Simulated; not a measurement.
# interstitial Li in V2H: molecular dynamics, part 3 of 3

The plan is to see whether the interstitial stays in its void or moves on. The start is relaxed first. Runs: 150 steps of 0.5 fs under a Langevin thermostat at 1500 K; 200 steps of 0.75 fs under a Langevin thermostat at 2100 K. The host cell (C2/m) has 12 atoms; the extra atom is the last.

DFT PBE, plane waves, PAW, scalar-relativistic, no spin polarisation. The steps go on from the part before.

**9. The output, continued: dynamics from the last frame of the run before**

The COD entry's cell or inner coordinates are ideal or old and differ from later refinements, so a difference from it is no clean test against experiment.

The log, continued, shortened:

```text
md step    39: t =    29.25 fs  T =  2444.1 K  F+E_penalty+E_count = -23508.41011145 eV  E_kin = 4.106992 eV  (6 SCF iters)
[...]
md step    61: t =    45.75 fs  T =  1549.4 K  F+E_penalty+E_count = -23507.47518312 eV  E_kin = 2.603538 eV  (6 SCF iters)
[...]
md step    83: t =    62.25 fs  T =  1091.9 K  F+E_penalty+E_count = -23507.09158232 eV  E_kin = 1.834739 eV  (6 SCF iters)
[...]
  atom   3  H      1.55523123    -2.05191197     2.22912506
  atom   4  V     -4.08869623     1.96476327    -1.13897278
  atom   5  V     -0.55442858    -2.17903770     0.85933532
  atom   6  H     -0.08508698     0.51139015    -0.19473334
  atom   7  V      1.75190636    -0.07194578    -1.27224660
  atom   8  V      1.49825890    -2.37648426     1.58472628
[...]
--- MD trajectory: 200 steps, t = 0.0 → 150.0 fs ---
  final state: T = 1762.4 K   F+E_penalty+E_count = -23506.86327862 eV   E_kin = 2.961581 eV
```

Wall time 9.2 min (1 thread of Intel Xeon Platinum 8259CL at 2.50GHz (Skylake/Cascade Lake), shared host); peak memory 0.38 GiB.

**10. Frames and traces**

The trajectory, every 11 steps (energies from step 0); msd is the mean square displacement from the start, the centre of mass held:

| time (fs) | T (K) | potential energy change (meV/atom) | msd H (Å²) | msd V (Å²) | msd Li (Å²) |
| --- | --- | --- | --- | --- | --- |
| 0.0 | 1938 | 0.0 | 0.000 | 0.000 | 0.000 |
| 8.2 | 1758 | 29.5 | 0.175 | 0.007 | 0.009 |
| 16.5 | 2194 | 17.0 | 0.414 | 0.026 | 0.048 |
| 24.8 | 2428 | 30.9 | 0.297 | 0.061 | 0.200 |
| 33.0 | 2190 | 49.6 | 0.366 | 0.114 | 0.293 |
| 41.2 | 1655 | 71.7 | 0.370 | 0.169 | 0.228 |
| 49.5 | 1030 | 122.1 | 0.466 | 0.217 | 0.178 |
| 57.8 | 1232 | 105.7 | 0.521 | 0.241 | 0.248 |
| 66.0 | 1558 | 80.2 | 0.598 | 0.242 | 0.279 |
| 74.2 | 1697 | 82.7 | 0.399 | 0.238 | 0.187 |
| 82.5 | 2065 | 54.5 | 0.277 | 0.227 | 0.138 |
| 90.8 | 2414 | 47.7 | 0.958 | 0.208 | 0.076 |
| 99.0 | 2305 | 47.9 | 1.608 | 0.186 | 0.012 |
| 107.2 | 2045 | 96.8 | 1.459 | 0.168 | 0.010 |
| 115.5 | 2055 | 68.0 | 1.912 | 0.157 | 0.045 |
| 123.8 | 2043 | 55.7 | 1.986 | 0.149 | 0.065 |
| 132.0 | 1542 | 123.1 | 1.232 | 0.145 | 0.049 |
| 140.2 | 2005 | 116.8 | 1.821 | 0.153 | 0.049 |
| 148.5 | 2033 | 111.9 | 1.732 | 0.162 | 0.032 |
| 150.0 | 1762 | 130.5 | 1.605 | 0.163 | 0.034 |

time (fs), T (K) and a bar:
```
      0.0       1938 ###################
      6.8       1607 #############
     12.8       1881 ##################
     19.5       2386 ###########################
     26.2       2515 #############################
     32.2       2347 ##########################
     39.0       1697 ##############
     45.8       1549 ############
     52.5        869 
     58.5       1253 #######
     65.2       1419 ##########
     72.0       1931 ###################
     78.0       1730 ###############
     84.8       2272 #########################
     91.5       2405 ###########################
     97.5       2586 ##############################
    104.2       2317 #########################
    111.0       1719 ###############
    117.8       1835 #################
    123.8       2043 #####################
    130.5       1855 #################
    137.2       2058 #####################
    143.2       1455 ##########
    150.0       1762 ################
```

Maxima of the velocity power spectrum (cm⁻¹, relative height; resolution about 440 cm⁻¹): 220 (100).

**11. Positions and forces**

Positions (Å) and forces (eV/Å):

```xyz
13
Lattice="-4.460 0.000 0.000 0.000 -6.000 0.000 -0.427 0.000 4.439" Properties=species:S:1:pos:R:3:forces:R:3 pbc="T T T" time_fs=18.8 T=2326 dE=-0.0262
V    -4.091   -1.355    2.909    1.222   -1.482    0.186
V    -1.245   -1.581    0.750   -1.324    0.569   -0.070
H     0.371   -1.624    0.745    1.829    0.009    0.343
V    -1.361   -0.045    3.252   -1.222    0.619   -0.686
V    -3.351    0.111    1.056   -0.125   -1.440    0.959
H    -2.572   -0.379   -0.524    0.463    0.038    0.239
V    -3.229   -4.665    2.866    2.265   -0.151   -0.100
V    -1.040   -4.646    1.033   -0.328    0.331   -0.588
H     0.440   -5.089   -0.310   -1.269    0.788    0.098
V    -2.042   -2.212    2.896   -2.052    1.143   -0.455
V    -3.101   -3.237    0.898    0.366    1.240    0.487
H    -1.172   -3.082    0.093   -0.396   -1.204   -0.374
Li   -5.097   -3.647    3.300    0.571   -0.460   -0.039
13
Lattice="-4.460 0.000 0.000 0.000 -6.000 0.000 -0.427 0.000 4.439" Properties=species:S:1:pos:R:3:forces:R:3 pbc="T T T" time_fs=37.5 T=1869 dE=0.8563
V    -4.139   -1.519    2.945   -1.457    0.862    0.552
V    -1.100   -1.378    0.776    1.276   -0.766    0.369
H     0.842   -1.694    1.291   -0.716   -0.495   -0.388
V    -1.350   -0.071    3.410   -0.464    0.258   -0.959
V    -3.516    0.013    1.196    0.412   -0.961   -0.456
H    -2.501   -0.927   -0.457    0.875    0.669    1.040
V    -3.145   -4.480    2.716   -0.839   -1.764    2.785
V    -1.183   -4.798    0.924    1.117    1.389    0.389
H     0.673   -4.682    0.136   -0.618    0.783   -1.133
V    -2.111   -2.145    2.796   -0.159    0.569   -0.451
V    -2.917   -3.314    0.981   -2.584    0.901   -1.628
H    -1.605   -2.937    0.040    1.471   -0.508   -0.706
Li   -5.359   -3.686    3.197    1.687   -0.937    0.588
13
Lattice="-4.460 0.000 0.000 0.000 -6.000 0.000 -0.427 0.000 4.439" Properties=species:S:1:pos:R:3:forces:R:3 pbc="T T T" time_fs=56.2 T=1361 dE=1.4336
V    -4.195   -1.592    3.060    0.384    1.448    0.608
V    -0.980   -1.282    0.732   -1.384   -1.280    0.940
H     0.414   -2.070    1.254    0.635    0.409    0.427
V    -1.401   -0.024    3.410   -0.109   -0.482   -2.518
V    -3.646   -0.120    1.322    0.079    0.055    0.488
H    -2.305   -0.291    0.088   -0.520    0.420    0.183
V    -3.082   -4.359    2.744   -0.222   -3.195    2.370
V    -1.264   -4.819    0.921    2.441    0.596    0.064
H     0.496   -4.501    0.123   -0.114   -0.445   -0.112
V    -2.140   -2.059    2.699    1.329   -0.411    1.508
V    -2.827   -3.324    1.012   -3.083    2.129   -3.637
H    -1.383   -2.936    0.136    0.714   -0.523   -0.878
Li   -5.170   -3.946    3.056   -0.149    1.280    0.556
13
Lattice="-4.460 0.000 0.000 0.000 -6.000 0.000 -0.427 0.000 4.439" Properties=species:S:1:pos:R:3:forces:R:3 pbc="T T T" time_fs=75.0 T=1773 dE=1.0996
V    -4.230   -1.583    3.127    0.282    0.414    0.971
V    -0.992   -1.382    0.781   -1.471   -2.166   -0.515
H     0.839   -1.887    1.334   -0.971   -0.482    0.438
V    -1.454    0.003    3.240    1.145    1.363   -0.424
V    -3.750   -0.287    1.447    1.969    4.866   -1.575
H    -2.287   -0.140   -0.027   -0.340    0.136    1.114
V    -3.061   -4.439    2.941   -0.262   -1.221   -0.900
V    -1.131   -4.790    0.927    0.495    1.311   -0.347
H     0.467   -4.583   -0.429   -0.352   -0.567    1.818
V    -2.106   -1.978    2.666   -0.100   -1.644   -0.011
V    -2.858   -3.258    0.856    0.164   -2.761   -0.206
H    -1.306   -3.211   -0.241   -0.716    0.312    0.340
Li   -5.200   -3.746    3.043    0.156    0.440   -0.703
13
Lattice="-4.460 0.000 0.000 0.000 -6.000 0.000 -0.427 0.000 4.439" Properties=species:S:1:pos:R:3:forces:R:3 pbc="T T T" time_fs=93.8 T=2351 dE=0.7062
V    -4.149   -1.584    3.241    1.528    1.890   -0.280
V    -1.104   -1.611    0.692    0.293   -1.180    0.857
H    -0.149   -3.087    1.819    0.572    0.840   -2.463
V    -1.370    0.064    3.085    1.643   -1.258    0.890
V    -3.764   -0.250    1.503    0.892   -0.031   -1.652
H    -2.123   -0.217    0.335    0.144    0.543   -0.347
V    -3.007   -4.660    3.091   -2.257    0.313    0.234
V    -1.012   -4.668    0.890   -0.422    0.264    0.874
H     0.909   -5.040    0.214   -0.551    1.168   -0.286
V    -2.076   -1.996    2.641   -0.584   -0.879   -0.644
V    -2.962   -3.252    0.673    0.481    0.142    0.823
H    -1.409   -3.483   -0.498   -0.738    0.544    0.601
Li   -4.914   -3.542    3.091   -0.999   -2.356    1.392
13
Lattice="-4.460 0.000 0.000 0.000 -6.000 0.000 -0.427 0.000 4.439" Properties=species:S:1:pos:R:3:forces:R:3 pbc="T T T" time_fs=112.5 T=1900 dE=1.2969
V    -3.965   -1.461    3.280   -2.701    0.689   -0.391
V    -1.172   -1.927    0.597   -2.042    1.753    0.785
H    -0.106   -2.889    1.283   -0.375   -1.425    1.692
V    -1.216   -0.010    3.018    1.825   -2.015   -0.517
V    -3.765   -0.189    1.413    0.697    0.459   -1.012
H    -1.708   -0.250    0.044   -0.315    0.433    0.614
V    -2.935   -4.887    3.112   -1.558    1.074    0.080
V    -1.019   -4.544    0.851   -0.716   -0.888    1.124
H     1.593   -4.909    0.622    0.765    0.056   -0.427
V    -2.132   -2.064    2.709    2.587   -1.567   -1.873
V    -3.116   -3.217    0.614    2.513    1.105    0.793
H    -1.210   -3.278   -0.538   -1.096   -0.480    0.725
Li   -4.898   -3.893    3.226    0.417    0.809   -1.591
13
Lattice="-4.460 0.000 0.000 0.000 -6.000 0.000 -0.427 0.000 4.439" Properties=species:S:1:pos:R:3:forces:R:3 pbc="T T T" time_fs=131.2 T=1761 dE=1.3341
V    -3.912   -1.326    3.290    1.174   -2.066   -0.981
V    -1.164   -2.124    0.525   -2.504    2.521    0.371
H    -0.140   -3.011    1.191   -0.313   -1.689    2.179
V    -1.051   -0.174    3.004   -2.966    0.577   -0.985
V    -3.726   -0.081    1.244    0.650   -0.883    0.406
H    -2.356   -0.450   -0.063    0.421   -0.005    0.258
V    -2.936   -5.062    3.107    0.043   -1.183   -1.182
V    -1.088   -4.514    0.846   -0.750   -0.365   -0.114
H     1.411   -4.768    0.464    0.774   -1.167   -0.593
V    -2.031   -2.279    2.700   -0.159    0.502   -0.913
V    -3.141   -3.204    0.643    1.897    2.088    1.441
H    -2.098   -3.598   -0.639    1.172    0.854    0.230
Li   -4.910   -3.904    3.023    0.561    0.815   -0.117
13
Lattice="-4.460 0.000 0.000 0.000 -6.000 0.000 -0.427 0.000 4.439" Properties=species:S:1:pos:R:3:forces:R:3 pbc="T T T" time_fs=150.0 T=1762 dE=1.6962
V    -3.774   -1.211    3.244    3.062   -3.360   -0.693
V    -1.188   -2.243    0.529   -0.231    4.471   -2.001
H    -0.300   -3.135    1.340    1.555   -2.052    2.229
V    -1.014   -0.311    2.962   -4.089    1.965   -1.139
V    -3.731   -0.022    1.118   -0.554   -2.179    0.859
H    -1.575   -0.449    0.153   -0.085    0.511   -0.195
V    -2.969   -5.161    3.039    1.752   -0.072   -1.272
V    -1.196   -4.604    0.868    1.498   -2.377    1.585
H     1.584   -4.925    0.271    0.267    0.656    0.029
V    -1.856   -2.455    2.584   -2.783    0.557    1.076
V    -3.061   -3.252    0.717   -0.568    0.804    1.637
H    -1.640   -3.849   -0.482   -0.013    1.669   -1.742
Li   -4.647   -3.693    3.137    0.189   -0.593   -0.373
```

On run 2: Against a set 2100 K the second half averages 2002 K with a spread of 295 K (in equilibrium 13 atoms would scatter by about 476 K, over a far longer run). The cutoff lies far under the datasets' advice, so the forces are not those of the functional. By the end 2 of 13 atoms (2 H) stand more than 1.23 Å from where they began, which a hop or a large turn of a group can both give. The interstitial Li13 strays up to 0.70 Å from where this run began and ends 0.28 Å from it (the host's drift taken out), so it has kept its site.

**12. Summary of results**

The summary covers parts 1 to 3.

```
                                    quantity                                     value
                     relaxation of the start                  16 moves, 4.664 eV lower
                               run 1: length                       150 steps of 0.5 fs
     run 1: temperature, first and last step                           1385 and 1196 K
             run 1: temperature, second half           mean 1339 K, from 920 to 1718 K
        run 1: potential energy, second half  +114 meV/atom from this run's first step
run 1: mean square displacement, second half             H 0.404, Li 0.051, V 0.040 Å²
                               run 2: length                      200 steps of 0.75 fs
     run 2: temperature, first and last step                           1938 and 1762 K
             run 2: temperature, second half          mean 2002 K, from 1427 to 2616 K
        run 2: potential energy, second half   +84 meV/atom from this run's first step
run 2: mean square displacement, second half               H 1.4, V 0.176, Li 0.059 Å²
```

What this shows: Mean temperatures of the second halves: 1339 K, 2002 K. In the last run: the interstitial Li13 strays up to 0.70 Å from where this run began and ends 0.28 Å from it (the host's drift taken out), so it has kept its site. A run of 150 fs with 13 atoms shows the motion but fixes no equilibrium value. The nuclei move classically, without zero-point motion, which matters most for hydrogen. The cell holds an odd number of electrons and spin is off, so an unpaired electron is smeared over both spins.
